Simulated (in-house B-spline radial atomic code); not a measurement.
**Cd³⁰⁺: excited configurations**

Wanted: excitation energies of Cd³⁰⁺ as differences of total energies (ΔSCF).

Program: in-house B-spline radial atomic code version 1. Level of theory: Dirac-Hartree-Fock, average of configuration, Fermi nucleus, basis-set limit. These are calculated values, not measurements, unless marked.

## 1. Starting point

- element: cadmium (Z = 48)
- charge: +30
- electrons: 18
- configuration: [Ne] 3s2 3p6
- Hamiltonian: Dirac-Coulomb
- nucleus: Fermi, rms radius 4.609 fm

The outer shells:

[Ne] 3s2 3p6
```
[Ne] core
3s [↑↓]
3p [↑↓][↑↓][↑↓]
```

The run's settings:

```ini
Z = 48
electrons = 18.0
configuration = [Ne] 3s2 3p6
hamiltonian = dirac
method = hf
spin_polarised = False
nucleus = fermi
rms_radius = 4.6087
mass_number = 114
atomic_mass = 113.903364998
speed_of_light = 137.035999084
```

This reference run was done before. Its total energy is -4952.965107 hartree, and its levels are (the highest eight at most):

```csv
orbital,occupation,energy (eV),<r> (bohr)
1s1/2,2,-28363.0,0.03039
2s1/2,2,-5536.31,0.1296
2p1/2,2,-5252.70,0.1099
2p3/2,4,-5056.17,0.1149
3s1/2,2,-2014.16,0.3251
3p1/2,2,-1900.71,0.3124
3p3/2,4,-1855.49,0.3203
```

## 2. Configuration [Ne] 3s1 3p6 5p1

The settings differ from step 1 so:

```diff
@@ -2,3 +2,3 @@
 electrons = 18.0
-configuration = [Ne] 3s2 3p6
+configuration = [Ne] 3s1 3p6 5p1
 hamiltonian = dirac
```

From the run's result record (rounded, not every field):

```text
{
  "status": "converged",
  "iterations": 7,
  "energy [hartree]": {"total": -4900.84026764, "kinetic": 5168.06810214, "nuclear": -10809.7685293, "coulomb": 839.64919293, "exact_exchange": -98.7890333845},
  "breit [hartree]": {"gaunt": 3.962613, "retardation": -0.3841707, "frequency_dependence": -0.03566979},
  "qed [hartree]": {"self_energy": 2.863727, "uehling": -0.3616591, "wichmann_kroll": 0.006947147},
  "recoil [hartree]": 0.01754914,
  "total_with_corrections [hartree]": -4894.77093158,
  "orbitals [hartree, bohr; first row names the columns]": [
    ["name", "occ", "eps", "<r>"],
    ["1s1/2", 2.0, -1044.7269, 0.030393],
    ["2s1/2", 2.0, -205.43208, 0.12968],
    ["2p1/2", 2.0, -195.16171, 0.10983],
    ["2p3/2", 4.0, -187.92419, 0.11473],
    ["3s1/2", 1.0, -75.585264, 0.32302],
    ["3p1/2", 2.0, -71.159393, 0.31033],
    ["3p3/2", 4.0, -69.469572, 0.31814],
    ["5p1/2", 0.33333, -22.047509, 1.0271],
    ["5p3/2", 0.66667, -21.76569, 1.0409]
  ],
  "sum_r [bohr^k]": {"-1": 225.206, "1": 4.251293, "2": 2.149569},
  "energy_minus_base [hartree]": 52.1248396,
  "energy_minus_base_with_corrections [hartree]": 52.0598114
}
```

Wall time 0.21 s (1 thread, shared host).

energy_minus_base is the energy less that of the reference run.

## 3. Run with [He] 2s2 2p5 3s2 3p6 5s1

The settings differ from step 2 so:

```diff
@@ -2,3 +2,3 @@
 electrons = 18.0
-configuration = [Ne] 3s1 3p6 5p1
+configuration = [He] 2s2 2p5 3s2 3p6 5s1
 hamiltonian = dirac
```

Result record:

```text
{
  "status": "converged",
  "iterations": 8,
  "energy [hartree]": {"total": -4787.97780647, "kinetic": 5055.13276173, "nuclear": -10541.0334411, "coulomb": 790.549536751, "exact_exchange": -92.626663903},
  "breit [hartree]": {"gaunt": 3.714166, "retardation": -0.3504597, "frequency_dependence": -0.03073965},
  "qed [hartree]": {"self_energy": 2.907223, "uehling": -0.3674155, "wichmann_kroll": 0.007055455},
  "recoil [hartree]": 0.01765483,
  "total_with_corrections [hartree]": -4782.08032242,
  "orbitals [hartree, bohr; first row names the columns]": [
    ["name", "occ", "eps", "<r>"],
    ["1s1/2", 2.0, -1050.5156, 0.03037],
    ["2s1/2", 2.0, -208.33776, 0.12881],
    ["2p1/2", 1.6667, -198.95463, 0.10967],
    ["2p3/2", 3.3333, -191.61383, 0.11457],
    ["3s1/2", 2.0, -76.284823, 0.32037],
    ["3p1/2", 2.0, -72.248948, 0.30636],
    ["3p3/2", 4.0, -70.519946, 0.31402],
    ["5s1/2", 1.0, -22.897177, 1.0195]
  ],
  "sum_r [bohr^k]": {"-1": 219.6074, "1": 4.412131, "2": 2.187907},
  "energy_minus_base [hartree]": 164.987301,
  "energy_minus_base_with_corrections [hartree]": 164.750421
}
```

Wall time 0.22 s (1 thread, shared host).

## 4. [Ne] 3s2 3p5 5s1

The settings differ from step 3 so:

```diff
@@ -2,3 +2,3 @@
 electrons = 18.0
-configuration = [He] 2s2 2p5 3s2 3p6 5s1
+configuration = [Ne] 3s2 3p5 5s1
 hamiltonian = dirac
```

Result record:

```text
{
  "status": "converged",
  "iterations": 7,
  "energy [hartree]": {"total": -4907.05437372, "kinetic": 5177.72902945, "nuclear": -10823.3769902, "coulomb": 838.105714012, "exact_exchange": -99.5121269681},
  "breit [hartree]": {"gaunt": 3.941906, "retardation": -0.3770681, "frequency_dependence": -0.03415832},
  "qed [hartree]": {"self_energy": 2.905158, "uehling": -0.3667331, "wichmann_kroll": 0.007043252},
  "recoil [hartree]": 0.01778718,
  "total_with_corrections [hartree]": -4900.96043906,
  "orbitals [hartree, bohr; first row names the columns]": [
    ["name", "occ", "eps", "<r>"],
    ["1s1/2", 2.0, -1044.9376, 0.030389],
    ["2s1/2", 2.0, -205.64304, 0.12947],
    ["2p1/2", 2.0, -195.26133, 0.10994],
    ["2p3/2", 4.0, -188.02054, 0.11486],
    ["3s1/2", 2.0, -75.319827, 0.32319],
    ["3p1/2", 1.6667, -71.374915, 0.31004],
    ["3p3/2", 3.3333, -69.691219, 0.31777],
    ["5s1/2", 1.0, -22.792873, 1.0239]
  ],
  "sum_r [bohr^k]": {"-1": 225.4895, "1": 4.245325, "2": 2.118523},
  "energy_minus_base [hartree]": 45.9107335,
  "energy_minus_base_with_corrections [hartree]": 45.8703039
}
```

It took 0.2 s on 1 thread, shared host.

## 5. Configuration [He] 2s2 2p5 3s2 3p6 7p1

The settings differ from step 4 so:

```diff
@@ -2,3 +2,3 @@
 electrons = 18.0
-configuration = [Ne] 3s2 3p5 5s1
+configuration = [He] 2s2 2p5 3s2 3p6 7p1
 hamiltonian = dirac
```

Result record:

```text
{
  "status": "converged",
  "iterations": 8,
  "energy [hartree]": {"total": -4775.84204418, "kinetic": 5042.25236514, "nuclear": -10506.1364695, "coulomb": 780.521689453, "exact_exchange": -92.4796292949},
  "breit [hartree]": {"gaunt": 3.709864, "retardation": -0.3500903, "frequency_dependence": -0.03085679},
  "qed [hartree]": {"self_energy": 2.901283, "uehling": -0.366712, "wichmann_kroll": 0.007042109},
  "recoil [hartree]": 0.01759382,
  "total_with_corrections [hartree]": -4769.9539205,
  "orbitals [hartree, bohr; first row names the columns]": [
    ["name", "occ", "eps", "<r>"],
    ["1s1/2", 2.0, -1051.1627, 0.03037],
    ["2s1/2", 2.0, -208.9322, 0.12881],
    ["2p1/2", 1.6667, -199.56758, 0.10966],
    ["2p3/2", 3.3333, -192.22495, 0.11456],
    ["3s1/2", 2.0, -76.81458, 0.32031],
    ["3p1/2", 2.0, -72.797022, 0.30618],
    ["3p3/2", 4.0, -71.065848, 0.31383],
    ["7p1/2", 0.33333, -10.825717, 2.1187],
    ["7p3/2", 0.66667, -10.728644, 2.1381]
  ],
  "sum_r [bohr^k]": {"-1": 218.8803, "1": 5.522943, "2": 6.10411},
  "energy_minus_base [hartree]": 177.123063,
  "energy_minus_base_with_corrections [hartree]": 176.876823
}
```

Wall time 0.26 s (1 thread, shared host).

## 6. Run with [Ne] 3s2 3p5 5p1

The settings differ from step 5 so:

```diff
@@ -2,3 +2,3 @@
 electrons = 18.0
-configuration = [He] 2s2 2p5 3s2 3p6 7p1
+configuration = [Ne] 3s2 3p5 5p1
 hamiltonian = dirac
```

Result record:

```text
{
  "status": "converged",
  "iterations": 8,
  "energy [hartree]": {"total": -4906.12167795, "kinetic": 5176.30938671, "nuclear": -10821.1343702, "coulomb": 838.184674728, "exact_exchange": -99.4813692149},
  "breit [hartree]": {"gaunt": 3.944941, "retardation": -0.3781031, "frequency_dependence": -0.03437475},
  "qed [hartree]": {"self_energy": 2.899297, "uehling": -0.3660138, "wichmann_kroll": 0.007029636},
  "recoil [hartree]": 0.01775181,
  "total_with_corrections [hartree]": -4900.03115055,
  "orbitals [hartree, bohr; first row names the columns]": [
    ["name", "occ", "eps", "<r>"],
    ["1s1/2", 2.0, -1044.9158, 0.03039],
    ["2s1/2", 2.0, -205.62538, 0.12949],
    ["2p1/2", 2.0, -195.25422, 0.10994],
    ["2p3/2", 4.0, -188.01404, 0.11486],
    ["3s1/2", 2.0, -75.309435, 0.32331],
    ["3p1/2", 1.6667, -71.380802, 0.31002],
    ["3p3/2", 3.3333, -69.697312, 0.31775],
    ["5p1/2", 0.33333, -22.047969, 1.0271],
    ["5p3/2", 0.66667, -21.766385, 1.0408]
  ],
  "sum_r [bohr^k]": {"-1": 225.4428, "1": 4.257825, "2": 2.152762},
  "energy_minus_base [hartree]": 46.8434293,
  "energy_minus_base_with_corrections [hartree]": 46.7995924
}
```

Run time: 0.28 s. Hardware: 1 thread, shared host.

Radial density 4πr²n(r) and radial functions P(r) = rR(r):

```csv
r (bohr),4πr²n,3p3/2,5p3/2
0.00237,5.998,0.0085,0.0036
0.00349,11.12,0.0178,0.0075
0.00513,19.56,0.0364,0.0154
0.00755,32.00,0.0735,0.0310
0.0111,47.01,0.1442,0.0607
0.0163,59.40,0.2707,0.1138
0.0240,61.96,0.4802,0.2011
0.0354,55.27,0.7768,0.3224
0.0520,56.37,1.0775,0.4373
0.0766,71.88,1.1499,0.4363
0.113,65.75,0.6231,0.1567
0.166,32.71,-0.5963,-0.3761
0.244,27.98,-1.7882,-0.6139
0.359,23.15,-1.7971,0.1218
0.528,5.074,-0.8010,0.8378
0.777,0.2280,-0.1290,-0.3238
1.14,1.513,-0.0052,-1.2315
1.68,0.1499,0.0000,-0.3947
2.48,0.0002780,0.0000,-0.0173
3.64,2.466e-09,0.0000,-0.0001
```

On the record's full grid the radial density has clear maxima near r = 0.020, 0.093, 0.30, 1.1 bohr.

X-ray form factor of the spherical density:

```csv
sinθ/λ (1/Å),f (electrons)
0,18.000
0.1,17.845
0.2,17.416
0.3,16.807
0.4,16.120
0.6,14.752
0.8,13.408
1,11.981
1.4,9.305
1.8,7.491
2.5,5.741
4,3.457
6,1.716
```

## 7. The excitation energies

| net move | configuration | energy above the reference (eV) | with Breit, QED, recoil (eV) | largest <r> (bohr) |
| --- | --- | --- | --- | --- |
| 3p → 5s | [Ne] 3s2 3p5 5s1 | 1249.29 | 1248.19 | 1.02 |
| 3p → 5p | [Ne] 3s2 3p5 5p1 | 1274.67 | 1273.48 | 1.04 |
| 3s → 5p | [Ne] 3s1 3p6 5p1 | 1418.39 | 1416.62 | 1.04 |
| 2p → 5s | [He] 2s2 2p5 3s2 3p6 5s1 | 4489.53 | 4483.09 | 1.02 |
| 2p → 7p | [He] 2s2 2p5 3s2 3p6 7p1 | 4819.76 | 4813.06 | 2.14 |

Quantum defects of the promoted electron, δ = n − ζ/√(−2ε) with ζ = 31 and ε its orbital energy in hartree:

| promotion | δ |
| --- | --- |
| 3p → 5s | 0.409 |
| 3p → 5p | 0.312 |
| 3s → 5p | 0.312 |
| 2p → 5s | 0.419 |
| 2p → 7p | 0.318 |

**Reading.** The energies run from 1249.29 eV (3p → 5s) to 4819.76 eV (2p → 7p). 2 of them lie more than 2 % above the ionisation threshold that Koopmans' theorem gives (1855.49 eV), where such states can decay by emitting an electron. Two partly filled shells share a symmetry and can mix in the average, which may lower the energy, for: 3p → 5p; 2p → 7p. These are averages over configurations, without correlation, not spectroscopic levels.
